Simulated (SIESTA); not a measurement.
**Al3Pd under changes of volume**

One of the cells (15.679 Å³/atom); the others are scaled copies at fixed shape and fractional positions:

```
Pd Al
1.0
     3.97305    0.00000    0.00000
     0.00000    3.97305    0.00000
     0.00000    0.00000    3.97305
Pd Al
1 3
Direct
  0.00000 0.00000 0.00000
  0.50000 0.50000 0.00000
  0.50000 0.00000 0.50000
  0.00000 0.50000 0.50000
```

The cell comes from a database or a generator and needn't be the stable form of this composition.

| Item | Value |
| --- | --- |
| Program | SIESTA 5.4.2 |
| Functional | PBE |
| Potentials or basis | PseudoDojo 0.4 standard (PBE files) |
| Basis | DZP (energy shift 0.003 Ry; two zetas on semicore shells) |
| Grid cutoff | 800 Ry |
| Energy shift | 0.003 Ry |
| k mesh | 7 × 7 × 7 |
| Occupations | fermi-dirac, width 0.05 eV |
| Spin | no spin polarisation |

```csv
volume (Å³/atom),energy over the lowest point (meV/atom),pressure (GPa)
14.449,33.68,10.3
14.756,17.25,7.0
15.064,6.65,4.2
15.679,0.00,-0.5
15.986,?,?
16.294,9.87,-4.3
```

Task: What does the run at 15.986 Å³/atom give?

Result: Energy over the lowest point 3.13 meV/atom; pressure -2.6 GPa.

Worked out: A Birch-Murnaghan fit of order 3 (a polynomial in V^(-2/3)) to the other rows has its minimum at 15.60 Å³/atom with B0 = V·E''(V) = 111 GPa and B' = 4.6. It gives 3.10 meV/atom at 15.986 Å³/atom, against the run's 3.13, and -dE/dV = -2.6 GPa, against -2.6.

Energies are extrapolated to zero smearing.

Caveats: the basis of atomic orbitals isn't converged, which shifts pressures, moduli and gaps.

Run times: 6 timed runs behind this (PBE single point; inputs of 4 atoms) needed 2.9 to 3.5 min of wall time each (median 3.2 min), on one thread of AMD EPYC 9R45 (Zen 5). Launch command of the longest: `siesta < Al3Pd.fdf > Al3Pd.out 2>&1`. The hosts were shared, so the times are rough.
